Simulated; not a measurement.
**CHGeSi (doublet): one geometry, many settings**

What do other methods and options give for CHGeSi (doublet) at this geometry, and how long do they take?

Computed with an electronic-structure code, Gaussian basis. Level: the settings change from run to run.

19 further runs of the same task are left out: 6 that didn't finish, 13 set aside as unsound or not needed.

## Step 1: The geometry

The geometry is a PBE0/def2-TZVP stationary point (not a proven minimum). No spin-orbit coupling is included. The filled d shell of Ge may be among the frozen orbitals whatever the setting's name suggests; the logs give the count.

4 atoms, charge 0, spin multiplicity 2.

Atoms are counted from 1 here; the program's logs count them from 0.

Bond lengths: C1–Ge2 1.911 Å, C1–Si3 1.736 Å, C1–H4 1.085 Å, Ge2–Si3 2.504 Å. Angles: Ge2–C1–Si3 86.6°, Ge2–C1–H4 126.4°, Si3–C1–H4 147.0°, C1–Ge2–Si3 43.8°, C1–Si3–Ge2 49.6°.

Coordinates:

```xyz
4

C     0.0000   -1.0922   -0.7232
Ge    0.0000    0.0787    0.7876
Si    0.0000    0.3416   -1.7028
H     0.0000   -2.1765   -0.6979
```

## Step 2: MP2 on ROHF/cc-pVDZ

File in.yaml:

```yaml
crystal:
  periodic: [false, false, false]
  atoms:
    - {symbol: C, position_ang: [0.000000, -1.092218, -0.723226]}
    - {symbol: Ge, position_ang: [0.000000, 0.078716, 0.787626]}
    - {symbol: Si, position_ang: [0.000000, 0.341606, -1.702775]}
    - {symbol: H, position_ang: [0.000000, -2.176529, -0.697892]}
basis:
  gaussian: {orbitals: cc-pVDZ, point_charges: [{charge: 1.00, position_ang: [3.173, 0.445, 0.320]}]}
magnetization: {spin_polarized: false, initial_magnetization: 1}
correlation: {method: mp2, electrons: outside_noble_gas}
output: {forces: true}
```

Launch:

```
> dft run in.yaml --threads 1 --pin off --events-out ev --progress --plain --max-ram 2393MiB
```

The program printed:

```text
Functional definition: HF
  name "HF"
  cite "Fock, Z. Phys. 61, 126 (1930) doi:10.1007/BF01340294"
  parent pbe
  exchange = exact_x
  correlation = 0
691 factors; integrals over basis functions are off by at most 6.8e-4 eV
mean field evaluation 1: about -65376.7649 eV, gradient 2.8e1 eV
mean field evaluation 2: about -65376.7718 eV, gradient 2.8e1 eV
mean field evaluation 4: about -65379.1608 eV, gradient 2.7e0 eV
mean field evaluation 8: about -65379.2180 eV, gradient 6.5e-3 eV
mean field evaluation 16: about -65379.1010 eV, gradient 3.1e0 eV
mean field -65379.21804443 eV, -2402.6419475073 hartree, gradient 7.9e-6 eV, S^2 0.750000; 2 other end points of the search recorded, 0 dependent functions left out
mean field evaluation 32: about -65379.3635 eV, gradient 3.9e-1 eV
mean field evaluation 64: about -65378.6973 eV, gradient 6.2e0 eV
20 core orbitals not correlated: weight in the atoms' cores, before any rotation towards them, 0.999 or more for the frozen orbitals, at most 0.001 for the correlated occupied ones
reference -65379.21804443 eV, -2402.6419475073 hartree; 7, 6 occupied and 37, 38 virtual orbitals, 691 factors
second order -7.67472500 eV of doubles, -0.06460886 eV of singles
the calculation of the forces begins
Total energy: -65386.95737829 eV, -2402.9263627805 hartree
Atom 0 at     0.000000    -1.092218    -0.723226 Å, force     0.266571    -0.768431     0.308414 eV/Å
Atom 1 at     0.000000     0.078716     0.787626 Å, force     0.273054     0.283267     0.622061 eV/Å
Atom 2 at     0.000000     0.341606    -1.702775 Å, force     0.033755     1.033926    -0.921320 eV/Å
Atom 3 at     0.000000    -2.176529    -0.697892 Å, force    -0.193314    -0.546712    -0.002249 eV/Å
Dipole moment:    -0.484999    -0.276800    -0.208235 e Å
```

Wall time 4.9 s (1 thread of Intel Xeon Platinum 8488C, shared host).

## Step 3: HF/cc-pVDZ

File in.yaml:

```yaml
crystal:
  periodic: [false, false, false]
  atoms:
    - {symbol: C, position_ang: [0.000000, -1.092218, -0.723226]}
    - {symbol: Ge, position_ang: [0.000000, 0.078716, 0.787626]}
    - {symbol: Si, position_ang: [0.000000, 0.341606, -1.702775]}
    - {symbol: H, position_ang: [0.000000, -2.176529, -0.697892]}
basis:
  gaussian: {orbitals: cc-pVDZ, fitting: {mean_field: def2-universal-jkfit}}
magnetization: {spin_polarized: false, initial_magnetization: 1}
hamiltonian: {xc: hf}
accuracy: high
output: {orbitals: {seedname: orbitals}}
```

The command is unchanged.

The program printed:

```text
Functional definition: HF
  name "HF"
  cite "Fock, Z. Phys. 61, 126 (1930) doi:10.1007/BF01340294"
  parent pbe
  exchange = exact_x
  correlation = 0
487 factors; integrals over basis functions are off by at most 2.4e-1 eV
mean field evaluation 1: about -65376.3243 eV, gradient 2.9e1 eV
mean field evaluation 2: about -65377.3670 eV, gradient 2.2e1 eV
mean field evaluation 4: about -65378.9308 eV, gradient 5.1e-1 eV
mean field evaluation 8: about -65378.9367 eV, gradient 2.6e-8 eV
mean field evaluation 16: about -65377.1071 eV, gradient 3.5e-1 eV
mean field -65378.93670770 eV, -2402.6316085731 hartree, gradient 2.6e-8 eV, S^2 0.750000; 0 other end points of the search recorded, 0 dependent functions left out
reference -65378.93670770 eV, -2402.6316085731 hartree; 27, 26 occupied and 37, 38 virtual orbitals, 487 factors
Total energy: -65378.93670770 eV, -2402.6316085731 hartree
```

Wall time 0.93 s (1 thread of Intel Xeon Platinum 8488C, shared host).

## Step 4: BCCD on UHF/cc-pVDZ

File in.yaml:

```yaml
crystal:
  periodic: [false, false, false]
  atoms:
    - {symbol: C, position_ang: [0.000000, -1.092218, -0.723226]}
    - {symbol: Ge, position_ang: [0.000000, 0.078716, 0.787626]}
    - {symbol: Si, position_ang: [0.000000, 0.341606, -1.702775]}
    - {symbol: H, position_ang: [0.000000, -2.176529, -0.697892]}
basis:
  gaussian: {orbitals: cc-pVDZ}
magnetization: {spin_polarized: true, initial_magnetization: 1}
correlation: {method: bccd, electrons: outside_noble_gas}
scf: {omitted_lower_state_checks: [cluster_reference]}
output: {forces: true}
```

Same command.

The program printed (excerpt; [...] marks lines left out):

```text
Functional definition: HF
  name "HF"
  cite "Fock, Z. Phys. 61, 126 (1930) doi:10.1007/BF01340294"
  parent pbe
[...]
691 factors; integrals over basis functions are off by at most 6.7e-4 eV
[...]
mean field -65379.08450252 eV, -2402.6370399325 hartree, gradient 2.0e-6 eV, S^2 0.800333; 6 other end points of the search recorded, 0 dependent functions left out
20 core orbitals not correlated: weight in the atoms' cores, before any rotation towards them, 0.999 or more for the frozen orbitals, at most 0.001 for the correlated occupied ones
reference -65379.08450252 eV, -2402.6370399325 hartree; 7, 6 occupied and 37, 38 virtual orbitals, 691 factors
second order -7.52758624 eV of doubles, -0.00000000 eV of singles
cycle   1  -7.92211647 eV  change   -3.9e-1 eV  update   9.8e-2
[...]
cycle  19  -8.30382611 eV  change    2.0e-7 eV  update   5.1e-7
[...]
Total energy: -65387.38832863 eV, -2402.9421999135 hartree
Atom 0 at     0.000000    -1.092218    -0.723226 Å, force     0.000000    -0.328607     0.158591 eV/Å
Atom 1 at     0.000000     0.078716     0.787626 Å, force    -0.000000     0.186826     0.634702 eV/Å
Atom 2 at     0.000000     0.341606    -1.702775 Å, force    -0.000000     0.599990    -0.762641 eV/Å
Atom 3 at     0.000000    -2.176529    -0.697892 Å, force    -0.000000    -0.458209    -0.030653 eV/Å
Dipole moment:     0.000000    -0.149514     0.025018 e Å
Checks for a lower state left out: cluster_reference
```

It took 9.5 s on 1 thread of Intel Xeon Platinum 8488C, shared host.

From the report: ⟨S²⟩ of the determinant 0.800 (pure doublet: 0.75); correlation -8.3038 eV; largest double amplitude 0.09.

## Step 5: CCSD(T) on ROHF/STO-3G

File in.yaml:

```yaml
crystal:
  periodic: [false, false, false]
  atoms:
    - {symbol: C, position_ang: [0.000000, -1.092218, -0.723226]}
    - {symbol: Ge, position_ang: [0.000000, 0.078716, 0.787626]}
    - {symbol: Si, position_ang: [0.000000, 0.341606, -1.702775]}
    - {symbol: H, position_ang: [0.000000, -2.176529, -0.697892]}
basis:
  gaussian: {orbitals: STO-3G}
magnetization: {spin_polarized: false, initial_magnetization: 1}
correlation: {method: ccsd_t, electrons: all, diis_vectors: 1}
```

Same command.

The program printed (excerpt; [...] marks lines left out):

```text
Functional definition: HF
  name "HF"
  cite "Fock, Z. Phys. 61, 126 (1930) doi:10.1007/BF01340294"
  parent pbe
[...]
354 factors; integrals over basis functions are off by at most 4.4e-5 eV
[...]
mean field -64632.23519380 eV, -2375.1908340695 hartree, gradient 9.7e-6 eV, S^2 0.750000; 5 other end points of the search recorded, 0 dependent functions left out
determinant -64632.23519380 eV, -2375.1908340695 hartree, with singles and doubles -64636.91366768 eV, -2375.3627648136 hartree
determinant -64630.72385308 eV, -2375.1352933227 hartree, with singles and doubles -64634.66936630 eV, -2375.2802882591 hartree
determinant -64630.16375296 eV, -2375.1147100228 hartree, with singles and doubles -64635.27028409 eV, -2375.3023715807 hartree
determinant -64629.83463049 eV, -2375.1026149953 hartree, with singles and doubles -64634.59243139 eV, -2375.2774609534 hartree
reference -64632.23519380 eV, -2375.1908340695 hartree; 27, 26 occupied and 6, 7 virtual orbitals, 354 factors
second order -4.17655891 eV of doubles, -0.04131249 eV of singles
cycle   1  -4.67806844 eV  change    4.1e-4 eV  update   3.6e-3
[...]
cycle  29  -4.67920183 eV  change   -6.3e-6 eV  update   6.1e-5
perturbative correction -0.20342128 eV, -0.0074755943 hartree
Total energy: -64637.11781691 eV, -2375.3702671593 hartree
```

It took 4.5 s on 1 thread of Intel Xeon Platinum 8488C, shared host.

From the report: correlation -4.8826 eV; T1 0.013; largest double amplitude 0.15.

## Step 6: NEVPT2(1,3)/STO-3G

Changes to in.yaml since step 5:

```diff
@@ -10,2 +10,5 @@
 magnetization: {spin_polarized: false, initial_magnetization: 1}
-correlation: {method: ccsd_t, electrons: all, diis_vectors: 1}
+hamiltonian: {pseudopotentials: {relativity: scalar}}
+correlation: {method: sc_nevpt2, electrons: outside_noble_gas, active_space: {window: {electrons: 1, orbitals: 3}}}
+accuracy: high
+scf: {lower_state_search: full}
```

Launched as before.

The program printed (excerpt; [...] marks lines left out):

```text
Functional definition: HF
  name "HF"
  cite "Fock, Z. Phys. 61, 126 (1930) doi:10.1007/BF01340294"
  parent pbe
[...]
532 factors; integrals over basis functions are off by at most 3.2e-8 eV
[...]
mean field -65102.57213901 eV, -2392.4753980004 hartree, gradient 4.8e-8 eV, S^2 0.750000; 8 other end points of the search recorded, 0 dependent functions left out
reference -65102.57213901 eV, -2392.4753980004 hartree; 27, 26 occupied and 6, 7 virtual orbitals, 532 factors
state -65102.57213901 eV, -2392.4753980004 hartree
state -65102.57213901 eV, -2392.4753980004 hartree; corrected -65106.46339563 eV, -2392.6183990435 hartree
WARN: 2 active orbitals are nearly empty or full. The corrections depend on them more than the energy does, and are more stable in an active space without them
Total energy: -65106.46339563 eV, -2392.6183990435 hartree
Relativity: scalar
```

Wall time 2.1 s (1 thread of Intel Xeon Platinum 8488C, shared host).

From the report: 1 determinant; active occupations 1.00, 0.00, 0.00. The report marks this result as in doubt.

## Step 7: MP2 on UHF/cc-pVDZ

File in.yaml:

```yaml
crystal:
  periodic: [false, false, false]
  atoms:
    - {symbol: C, position_ang: [0.000000, -1.092218, -0.723226]}
    - {symbol: Ge, position_ang: [0.000000, 0.078716, 0.787626]}
    - {symbol: Si, position_ang: [0.000000, 0.341606, -1.702775]}
    - {symbol: H, position_ang: [0.000000, -2.176529, -0.697892]}
basis:
  gaussian: {orbitals: cc-pVDZ}
magnetization: {spin_polarized: true, initial_magnetization: 1}
hamiltonian: {pseudopotentials: {relativity: scalar}}
correlation: {method: mp2, electrons: valence}
output: {forces: true}
```

The command is unchanged.

The program printed (excerpt; [...] marks lines left out):

```text
Functional definition: HF
  name "HF"
  cite "Fock, Z. Phys. 61, 126 (1930) doi:10.1007/BF01340294"
  parent pbe
[...]
691 factors; integrals over basis functions are off by at most 6.8e-4 eV
[...]
mean field -65860.02103653 eV, -2420.3111315669 hartree, gradient 2.9e-6 eV, S^2 0.800072; 6 other end points of the search recorded, 0 dependent functions left out
15 core orbitals not correlated: weight in the atoms' cores, before any rotation towards them, 1.000 or more for the frozen orbitals, at most 0.000 for the correlated occupied ones
reference -65860.02103653 eV, -2420.3111315669 hartree; 12, 11 occupied and 37, 38 virtual orbitals, 691 factors
second order -8.04345061 eV of doubles, -0.00000000 eV of singles
[...]
Total energy: -65868.06448714 eV, -2420.6067229248 hartree
Relativity: scalar
Atom 0 at     0.000000    -1.092218    -0.723226 Å, force    -0.000000    -0.179908     0.181740 eV/Å
Atom 1 at     0.000000     0.078716     0.787626 Å, force    -0.000000     0.069400     0.394887 eV/Å
Atom 2 at     0.000000     0.341606    -1.702775 Å, force    -0.000000     0.571514    -0.617235 eV/Å
Atom 3 at     0.000000    -2.176529    -0.697892 Å, force     0.000000    -0.461006     0.040608 eV/Å
Dipole moment:     0.000000    -0.162193     0.021451 e Å
```

Run time: 4.2 s. Hardware: 1 thread of Intel Xeon Platinum 8488C, shared host.

From the report: ⟨S²⟩ of the determinant 0.800 (pure doublet: 0.75).

## Step 8: CCSDT on ROHF/STO-3G

File in.yaml:

```yaml
crystal:
  periodic: [false, false, false]
  atoms:
    - {symbol: C, position_ang: [0.000000, -1.092218, -0.723226]}
    - {symbol: Ge, position_ang: [0.000000, 0.078716, 0.787626]}
    - {symbol: Si, position_ang: [0.000000, 0.341606, -1.702775]}
    - {symbol: H, position_ang: [0.000000, -2.176529, -0.697892]}
basis:
  gaussian: {orbitals: STO-3G}
magnetization: {spin_polarized: false, initial_magnetization: 1}
correlation: {method: ccsdt, electrons: valence}
```

Same command.

The program printed (excerpt; [...] marks lines left out):

```text
Functional definition: HF
  name "HF"
  cite "Fock, Z. Phys. 61, 126 (1930) doi:10.1007/BF01340294"
  parent pbe
[...]
507 factors; integrals over basis functions are off by at most 3.5e-8 eV
[...]
mean field -64632.23529993 eV, -2375.1908379699 hartree, gradient 1.4e-6 eV, S^2 0.750000; 5 other end points of the search recorded, 0 dependent functions left out
[...]
determinant -64632.23529993 eV, -2375.1908379699 hartree, with singles and doubles -64636.82012412 eV, -2375.3593271512 hartree
determinant -64630.72401024 eV, -2375.1352990980 hartree, with singles and doubles -64634.57588945 eV, -2375.2768530483 hartree
determinant -64630.16386741 eV, -2375.1147142288 hartree, with singles and doubles -64635.17708394 eV, -2375.2989465382 hartree
determinant -64629.83476337 eV, -2375.1026198783 hartree, with singles and doubles -64634.50320325 eV, -2375.2741818798 hartree
15 core orbitals not correlated: weight in the atoms' cores, before any rotation towards them, 1.000 or more for the frozen orbitals, at most 0.000 for the correlated occupied ones
reference -64632.23529993 eV, -2375.1908379699 hartree; 12, 11 occupied and 6, 7 virtual orbitals, 507 factors
second order -4.06574650 eV of doubles, -0.04123596 eV of singles
cycle   1  -4.26452666 eV  change   -1.6e-1 eV  update   1.0e-1
[...]
cycle  29  -4.81736071 eV  change   -9.6e-8 eV  update   2.4e-6
Total energy: -64637.05266064 eV, -2375.3678727108 hartree
```

Run time: 5.5 s. Hardware: 1 thread of Intel Xeon Platinum 8488C, shared host.

From the report: correlation -4.8174 eV; T1 0.021; largest double amplitude 0.15.

## Step 9: CCSD on UHF/cc-pVDZ

Changes to in.yaml since step 8:

```diff
@@ -8,4 +8,5 @@
 basis:
-  gaussian: {orbitals: STO-3G}
-magnetization: {spin_polarized: false, initial_magnetization: 1}
-correlation: {method: ccsdt, electrons: valence}
+  gaussian: {orbitals: cc-pVDZ}
+magnetization: {spin_polarized: true, initial_magnetization: 1}
+correlation: {method: ccsd, electrons: outside_noble_gas}
+output: {forces: true}
```

Same command.

The program printed (excerpt; [...] marks lines left out):

```text
Functional definition: HF
  name "HF"
  cite "Fock, Z. Phys. 61, 126 (1930) doi:10.1007/BF01340294"
  parent pbe
[...]
691 factors; integrals over basis functions are off by at most 6.7e-4 eV
[...]
mean field -65379.08450252 eV, -2402.6370399325 hartree, gradient 2.0e-6 eV, S^2 0.800333; 11 other end points of the search recorded, 0 dependent functions left out
determinant -65379.08450252 eV, -2402.6370399325 hartree, with singles and doubles -65387.40984812 eV, -2402.9429907402 hartree
determinant -65377.38580820 eV, -2402.5746140676 hartree, with singles and doubles -65385.88525943 eV, -2402.8869631391 hartree
determinant -65377.18162833 eV, -2402.5671105959 hartree, with singles and doubles -65385.15253182 eV, -2402.8600358962 hartree
determinant -65377.06748004 eV, -2402.5629157236 hartree, with singles and doubles -65385.25234221 eV, -2402.8637038602 hartree
[...]
20 core orbitals not correlated: weight in the atoms' cores, before any rotation towards them, 0.999 or more for the frozen orbitals, at most 0.001 for the correlated occupied ones
reference -65379.08450252 eV, -2402.6370399325 hartree; 7, 6 occupied and 37, 38 virtual orbitals, 691 factors
second order -7.52758624 eV of doubles, -0.00000000 eV of singles
cycle   1  -8.32487839 eV  change    4.7e-4 eV  update   2.0e-3
[...]
cycle  13  -8.32550654 eV  change    1.0e-7 eV  update   3.4e-7
[...]
Total energy: -65387.41000906 eV, -2402.9429966547 hartree
Atom 0 at     0.000000    -1.092218    -0.723226 Å, force     0.000000    -0.362593     0.147170 eV/Å
Atom 1 at     0.000000     0.078716     0.787626 Å, force    -0.000000     0.204896     0.652383 eV/Å
Atom 2 at     0.000000     0.341606    -1.702775 Å, force    -0.000000     0.620675    -0.770810 eV/Å
Atom 3 at     0.000000    -2.176529    -0.697892 Å, force     0.000000    -0.462978    -0.028744 eV/Å
Dipole moment:     0.000000    -0.150291     0.024701 e Å
```

Run time: 16 s. Hardware: 1 thread of Intel Xeon Platinum 8488C, shared host.

From the report: ⟨S²⟩ of the determinant 0.800 (pure doublet: 0.75); correlation -8.3255 eV; T1 0.025; largest double amplitude 0.09.

## Step 10: The runs in one table

Where basis and cores are those of an earlier UCCSDT(Q)/cc-pVDZ run (-65387.9181 eV), and the state is the same kind, the miss against it is given. † marks a result that the program doubts.

```
                                      level         correlated  functions  energy (eV)  from UCCSDT(Q) (meV)    time
MP2 on ROHF/cc-pVDZ (beside a point charge)  outside noble gas         64  -65386.9574                         4.9 s
                                 HF/cc-pVDZ                            64  -65378.9367                8981.3  0.93 s
                        BCCD on UHF/cc-pVDZ  outside noble gas         64  -65387.3883                 529.7   9.5 s
                     CCSD(T) on ROHF/STO-3G                all         33  -64637.1178                         4.5 s
      NEVPT2(1,3)/STO-3G (relativity set) †  outside noble gas         33  -65106.4634                         2.1 s
        MP2 on UHF/cc-pVDZ (relativity set)            valence         64  -65868.0645                         4.2 s
                       CCSDT on ROHF/STO-3G            valence         33  -64637.0527                         5.5 s
                        CCSD on UHF/cc-pVDZ  outside noble gas         64  -65387.4100                 508.0    16 s
```

## Step 11: Summary of results

```
quantity                      value
    runs                          8
quickest         HF/cc-pVDZ, 0.93 s
 slowest  CCSD on UHF/cc-pVDZ, 16 s
```

Total energies in different bases, with other cores or another treatment of relativity can't be set against each other. CCSD on UHF/cc-pVDZ took 17 times as long as HF/cc-pVDZ; the jobs differ in more than the method. Among the correlated runs with a miss given, it spans +508 to +530 meV. Hartree-Fock, CASSCF and CASCI lack dynamic correlation by design.
